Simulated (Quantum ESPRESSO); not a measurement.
# FeB2: equation of state with LDA

FeB2:

```xyz
3
Lattice="3.0450 0.0000 0.0000 -1.5225 2.6370 0.0000 0.0000 0.0000 3.0350" Properties=species:S:1:pos:R:3 pbc="T T T"
Fe    0.0000    0.0000    0.0000
B     1.5225    0.8790    1.5175
B     0.0000    1.7580    1.5175
```

* Program: Quantum ESPRESSO 7.5
* Task: equation of state
* Functional: LDA
* Potentials or basis: GBRV 1.5 LDA
* Cutoff: 762 eV
* Density cutoff: 6095 eV
* k mesh: 10 × 10 × 9
* Occupations: fermi-dirac, width 0.05 eV
* Spin: collinear spin, ferromagnetic start
* Starting moments: [3.0, 0.0, 0.0] μB

| Property | Result |
| --- | --- |
| Equilibrium volume | outside the volumes run |

Energy against volume, from the lowest point:
| volume (Å³/atom) | energy (meV/atom) |
| --- | --- |
| 7.636 | 0.00 |
| 7.799 | 23.29 |
| 7.961 | 49.71 |
| 8.123 | 77.34 |
| 8.286 | 105.88 |
| 8.448 | 135.86 |
| 8.611 | 167.31 |

All runs of the series together: 5.5 min on 2 threads of Arm Neoverse V2 (shared host).
